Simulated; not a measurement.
# An interface of Pd on Ti, part 2 of 3

Aim: for Ti, relax bulk Pd, strain Pd to the base's plane, then build the interface, and read its line-up and energy.

DFT PBEsol, scalar-relativistic, plane waves, PAW.

**5. Pd strained to the base's plane**

The (111) plane of Pd is fitted to the (111) plane of Ti, a strain of +4.7 % along x and +4.7 % along y; the third vector and the atoms relax.

The input, input.yaml:

```yaml
crystal:
  lattice:
    - [2.867913606, 0.0, 0.0]
    - [-1.433956803, 2.4836860387, 0.0]
    - [1.433956803, 0.8278953462, 2.1183784895]
  atoms:
    - { symbol: Pd, position: [0.0, 0.0, 0.0] }
basis:
  ecutwfc: 420
kpoints:
  mp_grid: { grid: [12, 12, 16] }
hamiltonian:
  xc: pbesol
scf:
  occupations: { method: gaussian, width: 0.1 }
output:
  forces: true
  stress: true
  eigenvalues: true
relax:
  adjacent_minimum: "off"
  f_tol: 0.01
  max_steps: 50
  cell: { fix: [a, b, gamma], stress_tol: 0.1 }
```

What it wrote:

```text
Warning: crystal.symmetry: narrowed to the stabiliser of the k-point mesh — unitary ops 12 → 4; excluded 8 operations that carry a point of the 12×12×16 mesh (shift [0, 0, 0]) off the mesh (the run samples exactly the mesh kpoints.mp_grid names, as under crystal.symmetry.detect: false, and its converged state has the mesh's symmetry, not the crystal's; ε∞, the Born charges and the force constants of a linear response (`dielectric:` by the response, `phonons.method: dfpt`) are averaged over those of the crystal's operations that the state keeps within a tolerance, where `mesh_tensors`, `unaveraged_element` or `gamma_mean_max_change_ev_ang2` stands beside them; a row that `dielectric.field_direction` solves alone is averaged likewise, with nothing beside; a Γ-centred mesh of equal divisions is mapped onto itself by every operation and keeps the whole group, as does a half-shifted one under kpoints.further_shifts: images)
Warning: RAYON_NUM_THREADS=1 ignored (pool sized by the plan → 1); use --threads N
Engine: dft, x86_64-unknown-linux-gnu
Pseudopotentials: kind: paw
Pseudopotential: Pd, paw, valence charge 18, recommended cutoff 420 eV (normal), Pd.paw
Functional definition: PBEsol
  exchange = pbesol_x
  correlation = pbesol_c
Crystal: 1 atoms, lattice volume = 15.089 Å³
Basis set: ecut = 420 eV, 307 PW (Γ), exchange–correlation on 40×40×36 points (8 copies of the dense FFT grid, shifted against one another)
Bands: 13, of which v1, the nominal top of the filled ones, is band 9 counted from 1 (8 counted from 0)
Symmetry: 4 space group operations
k-points: 632 of 2304
Non-local potential: Pd, projectors of the file, l = 0: 2, l = 1: 2, l = 2: 2, l = 3: 1
PAW form: soft (Blöchl's): semilocal exchange-correlation on the pseudo side does not see the compensation charge
PAW frozen core: Pd, regenerated for the run's functional, and the local potential with it (the file was generated under x = pbe(κ = 0.804, μ = 0.2195149727645171), c = pbe(β = 0.06672455060314922))
PAW one-centre angular grid: Pd, 590 points (default); XC on 64 Gauss nodes
Initial density: superposition of atomic densities (neutral atoms: chi_scale 0, normalization atom), corrected by the library's trained network
Initial wavefunctions: pseudopotential atomic-orbital guess
Functional: x = pbesol(κ = 0.804, μ = 0.12345679012345678), c = pbesol(β = 0.046)
SCF iter   1: F=—  HF=-6906.607771 eV  |F-HF|=—  |Δ(HF+E_count)|=         —  Δρ=9.95e-3  dr2=1.20e-2  ethr=1.77e-3  ⟨swp⟩=5.0  Hψ=47753  notcnv=0
preconditioner: auto → none  [metal: Δε(μ)=0.001 eV  Ē_g=13.956 eV  σ=0.100 eV  W_gap=0.01  n_scr=6 (ndim 8)  ℏωp=30.2 eV  f_vac=0.000  D(μ)=1.79/eV (n_scr^D=20)  sad-step TF]
SCF iter   2: F=—  HF=-6906.604617 eV  |F-HF|=—  |Δ(HF+E_count)|=   3.15e-3  Δρ=2.76e-3  dr2=6.69e-4  ethr=6.68e-5  ⟨swp⟩=1.1  Hψ=13383  notcnv=0
SCF iter   3: F=—  HF=-6906.604455 eV  |F-HF|=—  |Δ(HF+E_count)|=   1.62e-4  Δρ=6.81e-4  dr2=1.60e-5  ethr=3.72e-6  ⟨swp⟩=2.2  Hψ=10775  notcnv=0
SCF iter   4: F=—  HF=-6906.604461 eV  |F-HF|=—  |Δ(HF+E_count)|=   5.79e-6  Δρ=7.54e-5  dr2=4.08e-7  ethr=8.86e-8  ⟨swp⟩=2.0  Hψ=13103  notcnv=0
iter 5 did not close the SCF: its close was put off for the readings that it lacked (scf_convergence_deferred on its scf_iter line)
SCF iter   5: F=-6906.604461 eV  HF=-6906.604461 eV  |F-HF|=7.99e-10  |Δ(HF+E_count)|=   2.08e-7  Δρ=1.60e-5  dr2=1.52e-8  ethr=2.27e-9  ⟨swp⟩=2.4  Hψ=13281  notcnv=0
SCF iter   6: F=-6906.604461 eV  HF=-6906.604461 eV  |F-HF|=1.40e-10  |Δ(HF+E_count)|=   3.61e-9  Δρ=2.73e-6  dr2=3.43e-10  ethr=8.43e-11  ⟨swp⟩=1.9  Hψ=24847  notcnv=0
SCF 1 converged in 6 iterations: F = -6906.604461 eV  dr2 = 3.43e-10
relax step   1: F+E_penalty+E_count = -6906.60446089 eV  Δ(F+E_penalty+E_count) = +0.000e0 eV  max|allowed force component| = 0.000e0 eV/Å  Δτ_max = 0.0000 Å  P = -5.051 GPa  Ω = 15.089 Å³  fix = [a, b, gamma]  reactions: a -11.099, b -7.376 GPa; gamma +2.149 GPa/rad  (6 SCF iters, dr2 threshold 1.00e-7 eV, accepted)
Crystal: 1 atoms, lattice volume = 15.266 Å³
Initial density: handed on by an earlier stage of this run
Initial wavefunctions: those handed on with the density
iter 1 solved again at ethr=1.38e-6 eV; its pass at ethr=3.10e-3 eV (dr2=2.48e-4 eV) is discarded
SCF iter   1: F=—  HF=-6906.606114 eV  |F-HF|=—  |Δ(HF+E_count)|=         —  Δρ=2.27e-3  dr2=2.96e-4  ethr=1.38e-6  ⟨swp⟩=1.8  Hψ=56273  notcnv=0
preconditioner: auto → none  [metal: Δε(μ)=0.002 eV  Ē_g=13.859 eV  σ=0.100 eV  W_gap=0.01  n_scr=6 (ndim 8)  ℏωp=30.1 eV  f_vac=0.000  D(μ)=1.95/eV (n_scr^D=26)]
SCF iter   2: F=—  HF=-6906.606033 eV  |F-HF|=—  |Δ(HF+E_count)|=   8.14e-5  Δρ=9.96e-4  dr2=3.97e-5  ethr=1.38e-6  ⟨swp⟩=2.6  Hψ=13448  notcnv=0
SCF iter   3: F=—  HF=-6906.606023 eV  |F-HF|=—  |Δ(HF+E_count)|=   9.39e-6  Δρ=3.91e-4  dr2=1.10e-5  ethr=2.21e-7  ⟨swp⟩=2.5  Hψ=12760  notcnv=0
SCF iter   4: F=—  HF=-6906.606021 eV  |F-HF|=—  |Δ(HF+E_count)|=   2.31e-6  Δρ=9.25e-5  dr2=2.97e-7  ethr=6.13e-8  ⟨swp⟩=2.5  Hψ=11178  notcnv=0
SCF iter   5: F=-6906.606021 eV  HF=-6906.606021 eV  |F-HF|=1.16e-9  |Δ(HF+E_count)|=   1.95e-8  Δρ=8.84e-6  dr2=4.24e-9  ethr=5.56e-10  ⟨swp⟩=4.4  Hψ=28770  notcnv=0
SCF 2 converged in 5 iterations: F = -6906.606021 eV  dr2 = 4.24e-9
relax step   2: F+E_penalty+E_count = -6906.60602093 eV  Δ(F+E_penalty+E_count) = -1.560e-3 eV  max|allowed force component| = 0.000e0 eV/Å  Δτ_max = 0.0000 Å  P = -7.365 GPa  Ω = 15.266 Å³  energy of the carried Pulay correction = -5.460e-5 eV  fix = [a, b, gamma]  reactions: a -12.986, b -8.720 GPa; gamma +2.463 GPa/rad  (5 SCF iters, dr2 threshold 1.00e-7 eV, accepted)
Crystal: 1 atoms, lattice volume = 15.248 Å³
iter 1 solved again at ethr=3.89e-8 eV; its pass at ethr=3.10e-3 eV (dr2=7.00e-6 eV) is discarded
SCF iter   1: F=—  HF=-6906.606053 eV  |F-HF|=—  |Δ(HF+E_count)|=         —  Δρ=2.47e-4  dr2=3.56e-6  ethr=3.89e-8  ⟨swp⟩=2.0  Hψ=52720  notcnv=0
preconditioner: auto → none  [metal: Δε(μ)=0.002 eV  Ē_g=13.868 eV  σ=0.100 eV  W_gap=0.01  n_scr=6 (ndim 8)  ℏωp=30.1 eV  f_vac=0.000  D(μ)=1.92/eV (n_scr^D=26)]
SCF iter   2: F=—  HF=-6906.606052 eV  |F-HF|=—  |Δ(HF+E_count)|=   1.14e-6  Δρ=1.05e-4  dr2=4.63e-7  ethr=1.98e-8  ⟨swp⟩=2.6  Hψ=13326  notcnv=0
SCF iter   3: F=—  HF=-6906.606052 eV  |F-HF|=—  |Δ(HF+E_count)|=   9.92e-8  Δρ=4.22e-5  dr2=1.22e-7  ethr=5.56e-10  ⟨swp⟩=5.0  Hψ=39653  notcnv=0
SCF iter   4: F=-6906.606052 eV  HF=-6906.606052 eV  |F-HF|=6.31e-10  |Δ(HF+E_count)|=   2.77e-8  Δρ=1.04e-5  dr2=3.42e-9  ethr=5.56e-10  ⟨swp⟩=4.0  Hψ=24199  notcnv=0
SCF 3 converged in 4 iterations: F = -6906.606052 eV  dr2 = 3.42e-9
relax step   3: F+E_penalty+E_count = -6906.60605172 eV  Δ(F+E_penalty+E_count) = -3.079e-5 eV  max|allowed force component| = 0.000e0 eV/Å  Δτ_max = 0.0000 Å  P = -7.136 GPa  Ω = 15.248 Å³  energy of the carried Pulay correction = -4.897e-5 eV  fix = [a, b, gamma]  reactions: a -12.782, b -8.606 GPa; gamma +2.411 GPa/rad  (4 SCF iters, dr2 threshold 1.00e-7 eV, accepted)
Basis set: ecut = 420 eV, 307 PW (Γ), exchange–correlation on 40×40×40 points (8 copies of the dense FFT grid, shifted against one another)
Initial wavefunctions: pseudopotential atomic-orbital guess (no wavefunctions were taken with the density)
iter 1 solved again at ethr=7.41e-9 eV; its pass at ethr=3.10e-3 eV (dr2=1.33e-6 eV) is discarded
SCF iter   1: F=—  HF=-6906.606095 eV  |F-HF|=—  |Δ(HF+E_count)|=         —  Δρ=9.04e-5  dr2=4.11e-8  ethr=7.41e-9  ⟨swp⟩=2.7  Hψ=68150  notcnv=0
preconditioner: auto → none  [metal: Δε(μ)=0.003 eV  Ē_g=13.868 eV  σ=0.100 eV  W_gap=0.02  n_scr=6 (ndim 8)  ℏωp=30.1 eV  f_vac=0.000  D(μ)=1.93/eV (n_scr^D=26)]
SCF iter   2: F=—  HF=-6906.606096 eV  |F-HF|=—  |Δ(HF+E_count)|=   4.10e-7  Δρ=4.46e-5  dr2=8.66e-9  ethr=2.28e-10  ⟨swp⟩=1.0  Hψ=8232  notcnv=0
SCF iter   3: F=—  HF=-6906.606096 eV  |F-HF|=—  |Δ(HF+E_count)|=   1.74e-7  Δρ=5.10e-6  dr2=1.20e-9  ethr=4.81e-11  ⟨swp⟩=1.5  Hψ=9053  notcnv=0
SCF iter   4: F=—  HF=-6906.606096 eV  |F-HF|=—  |Δ(HF+E_count)|=   1.17e-9  Δρ=1.81e-6  dr2=1.59e-10  ethr=6.67e-12  ⟨swp⟩=2.2  Hψ=12066  notcnv=0
SCF iter   5: F=-6906.606096 eV  HF=-6906.606096 eV  |F-HF|=1.00e-11  |Δ(HF+E_count)|=  1.25e-10  Δρ=3.81e-7  dr2=4.10e-12  ethr=1.00e-12  ⟨swp⟩=4.0  Hψ=25105  notcnv=0
SCF 4 converged in 5 iterations: F = -6906.606096 eV  dr2 = 4.10e-12
relax step   4: F+E_penalty+E_count = -6906.60609572 eV  Δ(F+E_penalty+E_count) = -4.400e-5 eV  max|allowed force component| = 0.000e0 eV/Å  Δτ_max = 0.0000 Å  P = -7.142 GPa  Ω = 15.248 Å³  fix = [a, b, gamma]  reactions: a -12.786, b -8.609 GPa; gamma +2.412 GPa/rad  stress off target by 4.57e-2 GPa on what of the cell is left free  SCF on the basis re-selected at this cell (its energy is not comparable with the rows above)  (5 SCF iters)
basis re-selected at this cell: Δ(F+E_penalty+E_count) = -4.400e-5 eV, ΔP = -0.006 GPa vs the last step (what re-selecting the basis moved, of the pressure what is left beyond the Pulay correction that the steps carried, after the strain that the cell walked since its last selection, with what the two solves' SCF thresholds leave and, on support functions, any second-order correction that the steps lacked; it is no measure of the basis error at this ecutwfc). The dense FFT grid was sized anew with the basis: this SCF ran on 20×20×20 points, the steps before it on 20×20×18, so part of this shift can come from that change (see relax.cell in the input reference). This SCF's stress stands 4.57e-2 GPa from its target on what of the cell is left free (relax.cell.stress_tol is 1.00e-1 GPa) and its largest allowed force component is 0.00e0 eV/Å (relax.f_tol is 1.00e-2 eV/Å): within both
SCF converged after 5 iterations
Free energy (F): -6906.606096 eV
Harris-Foulkes:  -6906.606096 eV  (|F-HF|=1.00e-11)
Internal energy: -6906.596465 eV  (E = F + TS)
E sigma→0 (E₀):  -6906.601281 eV
Entropy (-TS):   -0.009630 eV (-9.630 meV/atom)
Fermi energy:    18.792283 eV
--- Per-component energies (eV) ---
  E_band       = -152.931434
  E_kinetic    = 512.668704
  E_local      = -1800.025158  (includes V_loc(G=0)·N_el)
  E_nonlocal   = 219.300700
  E_hartree    = 727.642016
  E_xc         = -167.308098
  E_vxc        = -210.672756  (∫ρ·V_xc dr)
  E_paw        = -3684.765011  (= ΣΔE_a)
  E_vpaw       = -329.487087  (= ΣTr[D̂ρ^β])
  E_aug_tail   = 0.000217  (compensation charges beyond the density's cutoff)
  E_ewald      = -2714.412359
  E_core_change = 0.302524  (= ΣΔE_core)
  E_smearing   = -0.009630  (= −TS)
  E_closure    = -0.000000  (closes the sum)
  Σ components = -6906.606096   (vs F -6906.606096, Δ=0.00e0)
--- Forces (eV/Å), atoms counted from 1 ---
  atom   1  Pd     0.00000000     0.00000000    -0.00000000
  max |Σ_I F_I| component: 3.08e-33 eV/Å
--- Stress (GPa, compression-positive) ---
      -10.665933       0.055108      -0.012169
        0.055108     -10.729566      -0.007026
       -0.012169      -0.007026      -0.029154
  P = ⅓ Tr σ = -7.1416 GPa (-71.416 kbar)
--- Band table (eV; the first three rows and the last of 632) ---
  k-point 0: bands = ["-65.1971", "-30.7719", "-30.7097", "-30.7079", "11.7889", "15.6920", "15.7023", "16.6251", "17.7093", "17.7212", "35.5721", "39.3490", "39.3671"]
  k-point 1: bands = ["-65.1944", "-30.7896", "-30.7131", "-30.7112", "11.9489", "15.7753", "15.7849", "16.5432", "17.6521", "17.6636", "35.7785", "39.4939", "39.5110"]
  k-point 2: bands = ["-65.1870", "-30.8401", "-30.7227", "-30.7206", "12.4084", "16.0065", "16.0137", "16.3398", "17.5064", "17.5167", "36.2864", "39.0119", "39.8860"]
  k-point 631: bands = ["-65.1530", "-31.0977", "-30.8001", "-30.7351", "13.6581", "15.5518", "16.5941", "18.4798", "18.8770", "19.5433", "25.4234", "35.3464", "38.9335"]
--- Relaxed structure (3 steps of the walk, 3 accepted, 1 SCFs on fresh bases) ---
  F+E_penalty+E_count = -6906.60609572 eV   max|allowed force component| = 0.000e0 eV/Å   (the final SCF, on the basis selected at the relaxed cell)
  cell:  # Å, volume = 15.2478 Å³
    - [2.8679118900021447, -9.907467876911498e-7, -0.0031373256395819025]
    - [-1.4339568030129806, 2.4836860386775172, 1.9540799592078813e-11]
    - [1.431638279862849, 0.826556746244163, 2.1385505504136155]
  atoms:
    - { symbol: Pd, position: [0.0, 0.0, 0.0] }
```

Run time: 16 s. Hardware: 1 thread of an x86-64 CPU, shared host; peak memory 0.47 GiB.

The steps of the relaxation:

| step | E - E(step 1) (eV/cell) | largest force component (eV/Å) | pressure (GPa) | volume (Å³) |
| --- | --- | --- | --- | --- |
| 1 | 0.0000 | 0.0000 | -5.05 | 15.09 |
| 2 | -0.0016 | 0.0000 | -7.36 | 15.27 |
| 3 | -0.0016 | 0.0000 | -7.14 | 15.25 |
| 4 | -0.0016 | 0.0000 | -7.14 | 15.25 |

Step 1 is the start. Step 4 repeats the geometry before it on a plane-wave basis chosen anew for that cell, so its energy need not be comparable with the rows above.

Lengths and angles in the start's conventional setting:

|  | before | after | change |
| --- | --- | --- | --- |
| a (Å) | 2.868 | 2.868 | 0.0 % |
| b (Å) | 2.868 | 2.868 | 0.0 % |
| c (Å) | 6.355 | 6.422 | +1.1 % |
| β (°) | 90.00 | 90.12 | +0.1 % |
| volume (Å³/atom) | 15.09 | 15.25 | +1.1 % |
| shortest distance (Å) | 2.689 | 2.703 | +0.5 % |
| space group (0.01 Å) | R-3m | R-3m | same |

The pressure that remains comes from the held plane.

**6. Single point of the strained film**

The input, input.yaml:

```yaml
crystal:
  lattice:
    - [2.86791189, -9.907e-07, -0.0031373256]
    - [-1.433956803, 2.4836860387, 0.0]
    - [1.4316382799, 0.8265567462, 2.1385505504]
  atoms:
    - { symbol: Pd, position: [0.0, 0.0, 0.0] }
basis:
  ecutwfc: 420
kpoints:
  mp_grid: { grid: [12, 12, 16] }
hamiltonian:
  xc: pbesol
scf:
  occupations: { method: gaussian, width: 0.1 }
output:
  forces: true
  stress: true
  eigenvalues: true
```

What it wrote, shortened:

```text
Warning: RAYON_NUM_THREADS=1 ignored (pool sized by the plan → 1); use --threads N
[...]
[... 3 set-up lines as earlier in the session ...]
[...]
Crystal: 1 atoms, lattice volume = 15.248 Å³
Basis set: ecut = 420 eV, 307 PW (Γ), exchange–correlation on 40×40×40 points (8 copies of the dense FFT grid, shifted against one another)
[...]
--- Forces (eV/Å), atoms counted from 1 ---
  atom   1  Pd     0.00000000     0.00000000     0.00000000
[...]
--- Stress (GPa, compression-positive) ---
      -10.666007       0.054928      -0.012317
        0.054928     -10.729433      -0.007111
       -0.012314      -0.007110      -0.029017
  P = ⅓ Tr σ = -7.1415 GPa (-71.415 kbar)
--- Band table (eV; the first three rows and the last of 632) ---
  k-point 0: bands = ["-65.1970", "-30.7719", "-30.7097", "-30.7079", "11.7889", "15.6920", "15.7023", "16.6251", "17.7093", "17.7212", "35.5720", "39.3490", "39.3671"]
[...]
```

It took 3.2 s on 1 thread of an x86-64 CPU, shared host; peak memory 0.46 GiB.

**7. The interface cell**

4 atoms of Pd (111) lie on 4 atoms of Ti (111), repeated as a superlattice. The planes that meet are Ti and Pd at one interface, Ti and Pd at the other. The film continues the base's lattice.

The stack as built. Layers, bottom to top:

```csv
plane,atoms per cell,height over the lowest (Å)
1,Ti,0.00
2,Ti,2.34
3,Ti,4.68
4,Ti,7.02
5,Pd,9.27
6,Pd,11.41
7,Pd,13.55
8,Pd,15.69
```

(Part 2 of 3 ends here.)
